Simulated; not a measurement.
# NaCl (Fm-3m): charge-density difference against the sublattices, by script

The task is a charge-density difference against the sublattices, for NaCl (Fm-3m).

The COD entry's cell or inner coordinates are ideal or old and differ from later refinements, so a difference from it is no clean test against experiment.

All numbers are computed with the Python package of the program. Level of theory: DFT LDA, plane waves, PAW.

## 1. Starting point

Symmetry: Fm-3m, No. 225, cubic system. The conventional cell has a = 5.620 Å, b = 5.620 Å, c = 5.620 Å, α = 90.00°, β = 90.00°, γ = 90.00°. Na (site symmetry m-3m) is surrounded by 6 Cl at 2.81 Å. Around Cl (site symmetry m-3m) lie 6 Na at 2.81 Å.

The script holds or builds the structure itself.

## 2. The script

File drho_nacl.py:

```python
'''Density of NaCl less that of its sublattices.'''

import warnings

import dft as az
import numpy as np

SETTINGS = {
    'functional': 'lda',
    'smearing': 'Methfessel-Paxton',
    'smearing_width': 0.01,
    'scf_tol': 1e-07,
    'max_iterations': 200,
    'extra_bands': 6,
    'ecut': 460,
    'mesh': (5, 5, 5),
}

vectors0 = np.array([
    [0.0, 2.81, 2.81],
    [2.81, 0.0, 2.81],
    [2.81, 2.81, 0.0],
])
sites = [
    ('Na', (0.0, 0.0, 0.0)),
    ('Cl', (0.5, 0.5, 0.5)),
]


def crystal_on(cell):
    crystal = az.Crystal(lattice=az.Lattice.of(cell))
    for symbol, position in sites:
        crystal = crystal.atom(symbol, position)
    return crystal

warnings.simplefilter('ignore', az.DeckWarning)

# one cutoff and one grid for all runs, so that the fields can be subtracted
def solve(crystal):
    return (
        crystal.calculation()
        .functional(SETTINGS['functional'])
        .occupations(SETTINGS['smearing'], width=SETTINGS['smearing_width'])
        .eigensolver('auto')
        .scf(tolerance=SETTINGS['scf_tol'], max_iterations=SETTINGS['max_iterations'], extra_bands=SETTINGS['extra_bands'])
        .mixing('broyden', preconditioner='resta')
        .basis(SETTINGS['ecut'], grid_basis='typed')
        .kpoints(*SETTINGS['mesh'])
        .density()
        .run(threads=1)
    )


whole = solve(crystal_on(vectors0))
difference = whole.density().channels[0].density_e_per_ang3.copy()
binding = whole.report['free_energy_ev']
for element in ['Na', 'Cl']:
    part = az.Crystal(lattice=az.Lattice.of(vectors0))
    for symbol, position in sites:
        if symbol == element:
            part = part.atom(symbol, position)
    alone = solve(part)
    difference -= alone.density().channels[0].density_e_per_ang3
    binding -= alone.report['free_energy_ev']
    print(f'{element} sublattice: {alone.report["n_electrons"]:g} electrons, {alone.report["n_iterations"]} iterations')

voxel = abs(np.linalg.det(vectors0)) / difference.size
print(f'energy of the crystal less its unpolarised sublattices: {binding / len(sites):.4f} eV/atom')
print(f'net charge of the difference {difference.sum() * voxel:.5f} e, charge moved {0.5 * np.abs(difference).sum() * voxel:.3f} e')
print(f'extremes {difference.min():.4f} and {difference.max():.4f} e/A^3')
for (symbol, position) in sites:
    index = tuple(int(round(p * n)) % n for p, n in zip(position, difference.shape))
    print(f'  change of the pseudo-density at the grid point nearest {symbol}: {difference[index]:+.4f} e/A^3')
```

## 3. Running it

Run with:

```console
> python drho_nacl.py
```

The log of the run:

```text
Na sublattice: 9 electrons, 5 iterations
Cl sublattice: 7 electrons, 8 iterations
energy of the crystal less its unpolarised sublattices: -2.6737 eV/atom
net charge of the difference 0.00000 e, charge moved 0.304 e
extremes -0.0528 and 0.0489 e/A^3
  change of the pseudo-density at the grid point nearest Na: -0.0029 e/A^3
  change of the pseudo-density at the grid point nearest Cl: -0.0528 e/A^3
```

It took 1.3 s on 1 thread of Arm Neoverse V2, shared host; peak memory 0.31 GiB.

Lines on the test bed's own set-up are left out of the output.

## 4. The engine's runs

One row for each of the 3 runs:

| run | system | energy (eV/atom) | volume (Å³/atom) | SCF cycles | CPU time (s) |
| --- | --- | --- | --- | --- | --- |
| 1 | NaCl (2 atoms) | -1257.1524 | 22.19 | 7 | 0.33 |
| 2 | Na (1 atom) | -1466.5810 | 44.38 | 5 | 0.17 |
| 3 | Cl (1 atom) | -1042.3764 | 44.38 | 8 | 0.25 |

Energies are free energies F = E - TS of the smeared occupations. Totals carry meaning only in balanced differences at one level of theory.

## 5. Summary of results

| quantity | value |
| --- | --- |
| charge moved | 0.304 e |
| crystal less its sublattices | -2.6737 eV/atom |
| runs compared | 3 |

**Reading.** All 3 runs converged, in 5 to 8 cycles. What to keep in mind:
- A cell with an odd number of electrons is run without spin, so a magnetic state may lie lower.
- Of the deposited cell: the entry's cell lengths or inner coordinates differ somewhat from later room-temperature determinations.
- Grid values close to the nuclei reflect the PAW or pseudopotential construction, not the all-electron fields.
- Charge moved counts every rearrangement, bonding and polarisation too, and is no transfer between atoms; the bare sublattices are artificial references.
